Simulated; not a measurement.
# CdF2: further runs on the relaxed cell, part 2 of 3

Aim: for CdF2, repeat the electronic structure at other levels of theory.

DFT PBE, scalar-relativistic, plane waves, PAW. Steps at another level of theory say so in their titles or inputs.

**5. The same geometry with PBE with spin-orbit coupling**

The input, input.yaml:

```yaml
crystal:
  lattice:
    - [0.0, 2.7407380299, 2.7407380299]
    - [2.7407380299, 0.0, 2.7407380299]
    - [2.7407380299, 2.7407380299, 0.0]
  atoms:
    - { symbol: Cd, position: [0.0, 0.0, 0.0] }
    - { symbol: F, position: [0.25, 0.25, 0.25] }
    - { symbol: F, position: [0.75, 0.75, 0.75] }
basis:
  ecutwfc: 420
kpoints:
  mp_grid: { grid: [8, 8, 8] }
  band_path:
    path:
      - [[0.0, 0.0, 0.0], [0.5, 0.0, 0.5], [0.625, 0.25, 0.625]]
      - [[0.375, 0.375, 0.75], [0.0, 0.0, 0.0], [0.5, 0.5, 0.5], [0.5, 0.25, 0.75], [0.5, 0.0, 0.5]]
    npoints: 10
hamiltonian:
  xc: pbe
scf:
  occupations: { method: gaussian, width: 0.02 }
output:
  forces: true
  stress: true
  eigenvalues: true
  populations: true
  dos: { projected: true, de: 0.02 }
  bader: false
  write_density: true
  write_potential: true
  elf: true
  volumetric_format: npy
magnetization:
  noncollinear: true
  spin_orbit: true
```

Launch:

```bash
$ dft run input.yaml --threads 1 --pin off --max-ram 2560MiB --backend cpu --events-out ev --progress --plain --runs-dir out
```

Output:

```text
Warning: RAYON_NUM_THREADS=1 ignored (pool sized by the plan → 1); use --threads N
Engine: dft, x86_64-unknown-linux-gnu
Pseudopotentials: kind: paw_fr
Pseudopotential: Cd, paw_fr, valence charge 20, recommended cutoff 420 eV (normal), Cd.paw#standard-fr
Pseudopotential: F, paw_fr, valence charge 7, recommended cutoff 420 eV (normal), F.paw#standard-fr
Functional definition: PBE
  parameter kappa = 0.804
  parameter beta = 0.06672455060314922
  exchange = pbe_x(kappa = kappa, mu = beta*pi^2/3)
  correlation = pbe_c(beta = beta)
non-collinear run that drives no moment, with spin-orbit: no starting moment large enough to seed its density (crystal.atoms[].spin), no starting occupations that ask for one, no magnetisation constraint and no magnetic field, so the semilocal B_xc is pinned to zero
Crystal: 3 atoms, lattice volume = 41.175 Å³
Basis set: ecut = 420 eV, 821 PW (Γ), exchange–correlation on 54×54×54 points (8 copies of the dense FFT grid, shifted against one another)
Bands: 42, of which v1, the nominal top of the filled ones, is band 34 counted from 1 (33 counted from 0)
Symmetry: 48 space group operations + 48 with time reversal
Magnetic group: BNS 225.117 (UNI 1619), of the structure as read, at distance tolerance 3.5e-5 Å
k-points: 29 of 512
Projection manifold: j_resolved (fully-relativistic pseudo-atomic orbitals)
Non-local potential: Cd, projectors of the file, l = 0: 3, l = 1: 4, l = 2: 4, l = 3: 2
Non-local potential: F, projectors of the file, l = 0: 2, l = 1: 4, l = 2: 2
PAW form: soft (Blöchl's): semilocal exchange-correlation on the pseudo side does not see the compensation charge
PAW one-centre angular grid: Cd, 590 points (default); XC on 64 Gauss nodes
PAW one-centre angular grid: F, 110 points (default); XC on 64 Gauss nodes
Initial density: superposition of atomic densities (chi_scale 0.1, normalization cell, long waves kept (reshape's long-wave potential 0.01 eV rms))
Initial wavefunctions: pseudopotential atomic-orbital guess
Functional: x = pbe(κ = 0.804, μ = 0.2195149727645171), c = pbe(β = 0.06672455060314922)
SCF iter   1: F=—  HF=-9880.278360 eV  |F-HF|=—  |Δ(HF+E_count)|=         —  Δρ=2.17e-1  dr2=1.68e1  dr2_m=0.00e0 (ungated)  ethr=3.10e-3  |M|=0.00e0 ∫|m|=0.00e0 μB  |m|>n=0.0e0 m-floor=0.0e0 τ_xc=0.0e0  β_m=0.30  ⟨swp⟩=8.0  Hψ=3056  notcnv=0
preconditioner: auto → none  [insulator: Δε(μ)=1.133 eV  Ē_g=16.862 eV  σ=0.020 eV  W_gap=0.83  n_scr=14 (ndim 8)  ℏωp=29.5 eV  f_vac=0.104  D(μ)=0.42/eV (n_scr^D=0)  ε∞_Penn≈4.1]
SCF iter   2: F=—  HF=-9875.098479 eV  |F-HF|=—  |Δ(HF+E_count)|=    5.18e0  Δρ=5.14e-2  dr2=8.95e-1  dr2_m=0.00e0 (ungated)  ethr=3.10e-3  |M|=0.00e0 ∫|m|=0.00e0 μB  |m|>n=0.0e0 m-floor=0.0e0 τ_xc=0.0e0  β_m=0.31  ⟨swp⟩=3.1  Hψ=1371  notcnv=0  defer=108
SCF iter   3: F=—  HF=-9874.857500 eV  |F-HF|=—  |Δ(HF+E_count)|=   2.41e-1  Δρ=2.43e-2  dr2=1.40e-1  dr2_m=0.00e0 (ungated)  ethr=2.63e-3  |M|=0.00e0 ∫|m|=0.00e0 μB  |m|>n=0.0e0 m-floor=0.0e0 τ_xc=0.0e0  β_m=0.41  ⟨swp⟩=2.0  Hψ=1069  notcnv=0  defer=110
SCF iter   4: F=—  HF=-9874.848179 eV  |F-HF|=—  |Δ(HF+E_count)|=   9.32e-3  Δρ=1.03e-2  dr2=1.32e-2  dr2_m=0.00e0 (ungated)  ethr=4.11e-4  |M|=0.00e0 ∫|m|=0.00e0 μB  |m|>n=0.0e0 m-floor=0.0e0 τ_xc=0.0e0  β_m=0.57  ⟨swp⟩=2.0  Hψ=976  notcnv=0  defer=110
SCF iter   5: F=—  HF=-9874.854609 eV  |F-HF|=—  |Δ(HF+E_count)|=   6.43e-3  Δρ=7.08e-4  dr2=1.46e-4  dr2_m=0.00e0 (ungated)  ethr=3.88e-5  |M|=0.00e0 ∫|m|=0.00e0 μB  |m|>n=0.0e0 m-floor=0.0e0 τ_xc=0.0e0  β_m=0.77  ⟨swp⟩=2.0  Hψ=1208  notcnv=0  defer=110
SCF iter   6: F=—  HF=-9874.854717 eV  |F-HF|=—  |Δ(HF+E_count)|=   1.08e-4  Δρ=1.31e-4  dr2=4.48e-6  dr2_m=0.00e0 (ungated)  ethr=4.31e-7  |M|=0.00e0 ∫|m|=0.00e0 μB  |m|>n=0.0e0 m-floor=0.0e0 τ_xc=0.0e0  β_m=0.79  ⟨swp⟩=2.0  Hψ=929  notcnv=0  defer=110
SCF iter   7: F=—  HF=-9874.854709 eV  |F-HF|=—  |Δ(HF+E_count)|=   8.07e-6  Δρ=1.70e-5  dr2=7.60e-8  dr2_m=0.00e0 (ungated)  ethr=2.94e-10  |M|=0.00e0 ∫|m|=0.00e0 μB  |m|>n=0.0e0 m-floor=0.0e0 τ_xc=0.0e0  β_m=0.89  ⟨swp⟩=12.3  Hψ=4383  notcnv=0
SCF iter   8: F=-9874.854709 eV  HF=-9874.854709 eV  |F-HF|=7.31e-10  |Δ(HF+E_count)|=   1.30e-9  Δρ=1.45e-6  dr2=9.70e-10  dr2_m=0.00e0 (ungated)  ethr=2.23e-10  |M|=0.00e0 ∫|m|=0.00e0 μB  |m|>n=0.0e0 m-floor=0.0e0 τ_xc=0.0e0  ⟨swp⟩=5.3  Hψ=3341  notcnv=0
SCF 1 converged in 8 iterations: F = -9874.854709 eV  dr2 = 9.70e-10
NSCF: frozen V_eff on 62 k-points
SCF converged after 8 iterations
Magnetization: |M| = 0.0000 μB,  M = (+0.0000, +0.0000, +0.0000) μB
Absolute magnetization: 0.0000 μB (∫|m|)
  site 0: m = (+0.0000, +0.0000, +0.0000) μB, |m| = 0.0000 μB  (R = 0.98 Å)
  site 1: m = (+0.0000, +0.0000, +0.0000) μB, |m| = 0.0000 μB  (R = 0.98 Å)
  site 2: m = (+0.0000, +0.0000, +0.0000) μB, |m| = 0.0000 μB  (R = 0.98 Å)
Free energy (F): -9874.854709 eV
Harris-Foulkes:  -9874.854709 eV  (|F-HF|=7.31e-10)
Internal energy: -9874.854709 eV  (E = F + TS)
E sigma→0 (E₀):  -9874.854709 eV
Fermi energy:    7.143642 eV
--- Per-component energies (eV) ---
  E_band       = -506.148564
  E_kinetic    = 917.172903
  E_local      = -4337.303045  (includes V_loc(G=0)·N_el)
  E_nonlocal   = 182.074237
  E_hartree    = 1916.424319
  E_xc         = -334.871128
  E_vxc        = -424.184476  (∫ρ·V_xc dr)
  E_paw        = -4489.196389  (= ΣΔE_a)
  E_vpaw       = -676.760378  (= ΣTr[D̂ρ^β])
  E_aug_tail   = 0.004080  (compensation charges beyond the density's cutoff)
  E_ewald      = -3729.159686
  E_smearing   = -0.000000  (= −TS)
  E_closure    = -0.000000  (closes the sum)
  Σ components = -9874.854709   (vs F -9874.854709, Δ=0.00e0)
--- Forces (eV/Å), atoms counted from 1 ---
  atom   1  Cd     0.00000000    -0.00000000     0.00000000
  atom   2  F      0.00000000     0.00000000    -0.00000000
  atom   3  F     -0.00000000    -0.00000000    -0.00000000
  max |Σ_I F_I| component: 4.05e-18 eV/Å
--- Stress (GPa, compression-positive) ---
       -0.014383      -0.000000       0.000000
       -0.000000      -0.014383       0.000000
        0.000000      -0.000000      -0.014383
  P = ⅓ Tr σ = -0.0144 GPa (-0.144 kbar)
--- Band table (eV; the first three rows and the last of 29) ---
  k-point 0: bands = ["-92.7892", "-92.7892", "-57.9303", "-57.9303", "-52.1252", "-52.1252", "-52.1252", "-52.1252", "-14.8437", "-14.8437", "-13.8804", "-13.8804", "0.0430", "0.0430", "0.0430", "0.0430", "0.3929", "0.3929", "1.2661", "1.2661", "1.2661", "1.2661", "4.7756", "4.7756", "4.8566", "4.8566", "4.8566", "4.8566", "5.1041", "5.1041", "5.1041", "5.1041", "5.1964", "5.1964", "8.5997", "8.5997", "17.7275", "17.7275", "18.3146", "18.3146", "18.3146", "18.3146"]
  k-point 1: bands = ["-92.7891", "-92.7891", "-57.9304", "-57.9304", "-52.1254", "-52.1254", "-52.1252", "-52.1252", "-14.8003", "-14.8003", "-13.9183", "-13.9183", "0.0789", "0.0789", "0.1502", "0.1502", "0.4812", "0.4812", "1.2497", "1.2497", "1.2707", "1.2707", "4.3578", "4.3578", "4.6906", "4.6906", "4.7399", "4.7399", "5.0531", "5.0531", "5.1329", "5.1329", "5.2066", "5.2066", "9.1574", "9.1574", "17.3449", "17.3449", "18.1986", "18.1986", "18.5265", "18.5265"]
  k-point 2: bands = ["-92.7891", "-92.7891", "-57.9306", "-57.9306", "-52.1260", "-52.1260", "-52.1254", "-52.1254", "-14.6820", "-14.6820", "-14.0214", "-14.0214", "0.1559", "0.1559", "0.3927", "0.3927", "0.7114", "0.7114", "1.2604", "1.2604", "1.3072", "1.3072", "3.6763", "3.6763", "4.4137", "4.4137", "4.4722", "4.4722", "4.6023", "4.6023", "5.1742", "5.1742", "5.2532", "5.2532", "10.4023", "10.4023", "16.2443", "16.2443", "18.6623", "18.6623", "19.0718", "19.0718"]
  k-point 28: bands = ["-92.7891", "-92.7891", "-57.9310", "-57.9310", "-52.1267", "-52.1267", "-52.1262", "-52.1262", "-14.3220", "-14.3220", "-14.3189", "-14.3189", "0.5280", "0.5280", "0.7320", "0.7320", "1.1145", "1.1145", "1.3205", "1.3205", "1.3668", "1.3668", "2.3862", "2.3862", "3.2259", "3.2259", "4.2636", "4.2636", "4.2692", "4.2692", "5.1806", "5.1806", "5.6874", "5.6874", "13.3447", "13.3447", "16.8265", "16.8265", "17.0584", "17.0584", "17.1457", "17.1457"]
--- Löwdin populations: 3 sites ---
  site symbol       q [e]
     0     Cd     18.4534
     1      F      7.7049
     2      F      7.7049
  spilling = 0.004023 (of n_electrons = 34.000000)
```

It took 19 s on 1 thread of AMD EPYC 7R13 (Zen 3), shared host; peak memory 0.48 GiB.

Per atom:

```csv
atom,Löwdin electrons
Cd1,18.45
F2,7.70
F3,7.70
```

bands.tsv at the labelled points (eV, zero at the valence-band top; the bands nearest the gap):

```tsv
point	band 31	band 32	band 33	band 34	band 35	band 36
Γ	-0.58	-0.58	-0.49	-0.49	2.91	2.91
X	-0.12	-0.12	-0.05	-0.05	7.60	7.60
U	-0.30	-0.30	-0.19	-0.19	7.55	7.55
K	-0.30	-0.30	-0.19	-0.19	7.55	7.55
Γ	-0.58	-0.58	-0.49	-0.49	2.91	2.91
L	-0.47	-0.47	-0.37	-0.37	6.80	6.80
W	-0.51	-0.51	0.00	0.00	7.66	7.66
X	-0.12	-0.12	-0.05	-0.05	7.60	7.60
```

Highest filled and lowest empty level along the path:

```
distance (1/Å)  highest filled (eV)  lowest empty (eV)
          0.00                -0.49               2.91
          0.46                -0.33               4.43
          0.92                -0.09               6.93
          1.23                -0.06               7.60
          1.39                -0.12               7.61
          1.55                -0.19               7.55
          1.92                -0.32               6.60
          2.40                -0.44               4.00
          2.87                -0.49               3.01
          3.26                -0.43               4.71
          3.66                -0.38               6.66
          4.00                -0.34               6.94
          4.33                -0.10               7.43
          4.63                 0.00               7.66
          4.86                -0.04               7.63
          5.09                -0.05               7.60
```

States per cell in windows of 1 eV, from dos.tsv and pdos.tsv (zero at the valence-band top):

```csv
from,to,total,Cd 5s,Cd 4d,F 2p
-5,-4,7.02,0.02,6.36,0.61
-4,-3,0.82,0.14,0.11,0.57
-3,-2,2.52,0.16,0.21,2.10
-2,-1,3.68,0.03,0.26,3.32
-1,0,4.97,0.01,0.52,4.42
0,1,0.01,0.00,0.00,0.01
1,2,0.00,0.00,0.00,0.00
2,3,0.00,0.00,0.00,0.00
3,4,0.06,0.04,0.00,0.01
4,5,0.17,0.12,0.00,0.03
5,6,0.32,0.24,0.00,0.06
6,7,0.75,0.56,0.00,0.15
7,8,0.71,0.55,0.00,0.14
```

Below -5 eV lie 15 or so more states.

The maps below are laid out on this run's own conventional cell (a, b, c = 5.481, 5.481, 5.481 Å).

Density in a lattice plane of the grid's cell (edges 5.48 and 5.48 Å, at 0.250 of the third edge), which holds F.

Values in e/Å³, 12 rows by 12 columns:
```
 0.08  0.11  0.26  0.43  0.26  0.11  0.08  0.11  0.26  0.43  0.26  0.11
 0.08  0.26  1.74  4.85  1.74  0.26  0.08  0.26  1.74  4.85  1.74  0.26
 0.09  0.43  4.85 14.01  4.85  0.43  0.09  0.43  4.85 14.01  4.85  0.43
 0.08  0.26  1.74  4.85  1.74  0.26  0.08  0.26  1.74  4.85  1.74  0.26
 0.08  0.11  0.26  0.43  0.26  0.11  0.08  0.11  0.26  0.43  0.26  0.11
 0.09  0.08  0.08  0.09  0.08  0.08  0.09  0.08  0.08  0.09  0.08  0.08
 0.08  0.11  0.26  0.43  0.26  0.11  0.08  0.11  0.26  0.43  0.26  0.11
 0.08  0.26  1.74  4.85  1.74  0.26  0.08  0.26  1.74  4.85  1.74  0.26
 0.09  0.43  4.85 14.01  4.85  0.43  0.09  0.43  4.85 14.01  4.85  0.43
 0.08  0.26  1.74  4.85  1.74  0.26  0.08  0.26  1.74  4.85  1.74  0.26
 0.08  0.11  0.26  0.43  0.26  0.11  0.08  0.11  0.26  0.43  0.26  0.11
 0.09  0.08  0.08  0.09  0.08  0.08  0.09  0.08  0.08  0.09  0.08  0.08
```
Columns run along the first of these edges and rows up along the second, over one cell in 12 and 12 even steps from the bottom left corner. Atoms in the plane (fractional): F at (0.25, 0.25), F at (0.75, 0.75), F at (0.25, 0.75), F at (0.75, 0.25).

ELF in the same plane.

Values, 12 rows by 12 columns:
```
0.05 0.08 0.34 0.51 0.34 0.08 0.05 0.08 0.34 0.51 0.34 0.08
0.03 0.34 0.78 0.78 0.78 0.34 0.03 0.34 0.78 0.78 0.78 0.34
0.03 0.51 0.78 0.41 0.78 0.51 0.03 0.51 0.78 0.41 0.78 0.51
0.03 0.34 0.78 0.78 0.78 0.34 0.03 0.34 0.78 0.78 0.78 0.34
0.05 0.08 0.34 0.51 0.34 0.08 0.05 0.08 0.34 0.51 0.34 0.08
0.07 0.05 0.03 0.03 0.03 0.05 0.07 0.05 0.03 0.03 0.03 0.05
0.05 0.08 0.34 0.51 0.34 0.08 0.05 0.08 0.34 0.51 0.34 0.08
0.03 0.34 0.78 0.78 0.78 0.34 0.03 0.34 0.78 0.78 0.78 0.34
0.03 0.51 0.78 0.41 0.78 0.51 0.03 0.51 0.78 0.41 0.78 0.51
0.03 0.34 0.78 0.78 0.78 0.34 0.03 0.34 0.78 0.78 0.78 0.34
0.05 0.08 0.34 0.51 0.34 0.08 0.05 0.08 0.34 0.51 0.34 0.08
0.07 0.05 0.03 0.03 0.03 0.05 0.07 0.05 0.03 0.03 0.03 0.05
```
Columns run along the first of these edges and rows up along the second, over one cell in 12 and 12 even steps from the bottom left corner. Atoms in the plane (fractional): F at (0.25, 0.25), F at (0.75, 0.75), F at (0.25, 0.75), F at (0.75, 0.25).

Both are smooth fields of the valence electrons: close to the nuclei they are not physical.

The highest ELF values outside the cores: 0.82 in the shell around F, 0.6 Å from F.

**6. Seeking the band edges over the whole zone (PBE with spin-orbit coupling)**

The input, input.yaml:

```yaml
crystal:
  lattice:
    - [0.0, 2.7407380299, 2.7407380299]
    - [2.7407380299, 0.0, 2.7407380299]
    - [2.7407380299, 2.7407380299, 0.0]
  atoms:
    - { symbol: Cd, position: [0.0, 0.0, 0.0] }
    - { symbol: F, position: [0.25, 0.25, 0.25] }
    - { symbol: F, position: [0.75, 0.75, 0.75] }
basis:
  ecutwfc: 420
kpoints:
  mp_grid: { grid: [8, 8, 8] }
  band_path: { path: [VBM, CBM], npoints: 2 }
hamiltonian:
  xc: pbe
scf:
  occupations: { method: gaussian, width: 0.02 }
output:
  forces: false
  stress: false
  eigenvalues: true
magnetization:
  noncollinear: true
  spin_orbit: true
checkpoint:
  read: start.run
  write: ck
  compress: false
  write_wavefunctions: false
  write_every: 100000
```

Launch:

```bash
$ dft run input.yaml --threads 1 --pin off --max-ram 2560MiB --backend cpu --events-out ev --progress --plain --runs-dir out
```

Output, shortened:

```text
Warning: checkpoint.read: basis.xc_grid differs: saved 2, current 1 (points along each axis for each point of the dense box; where the key is left out runs that use forces, runs that use the stress, dielectric runs by a finite field, finite-displacement phonons, runs of [...]
Warning: RAYON_NUM_THREADS=1 ignored (pool sized by the plan → 1); use --threads N
[...]
[... 3 set-up lines as earlier in the session ...]
[...]
NSCF: frozen V_eff on 2 k-points
NSCF: frozen V_eff on 5 k-points
NSCF: frozen V_eff on 5 k-points
NSCF: frozen V_eff on 5 k-points
NSCF: frozen V_eff on 5 k-points
NSCF: frozen V_eff on 3 k-points
SCF converged after 3 iterations
Magnetization: |M| = 0.0000 μB,  M = (+0.0000, +0.0000, +0.0000) μB
Absolute magnetization: 0.0000 μB (∫|m|)
  site 0: m = (+0.0000, +0.0000, +0.0000) μB, |m| = 0.0000 μB  (R = 0.98 Å)
  site 1: m = (+0.0000, +0.0000, +0.0000) μB, |m| = 0.0000 μB  (R = 0.98 Å)
  site 2: m = (+0.0000, +0.0000, +0.0000) μB, |m| = 0.0000 μB  (R = 0.98 Å)
Free energy (F): -9874.854586 eV
[...]
E sigma→0 (E₀):  -9874.854586 eV
Fermi energy:    7.143519 eV
[...]
--- Band table (eV; the first three rows and the last of 29) ---
[...]
```

It took 16 s on 1 thread of AMD EPYC 7R13 (Zen 3), shared host; peak memory 0.44 GiB.

(Continued in part 3 of 3.)
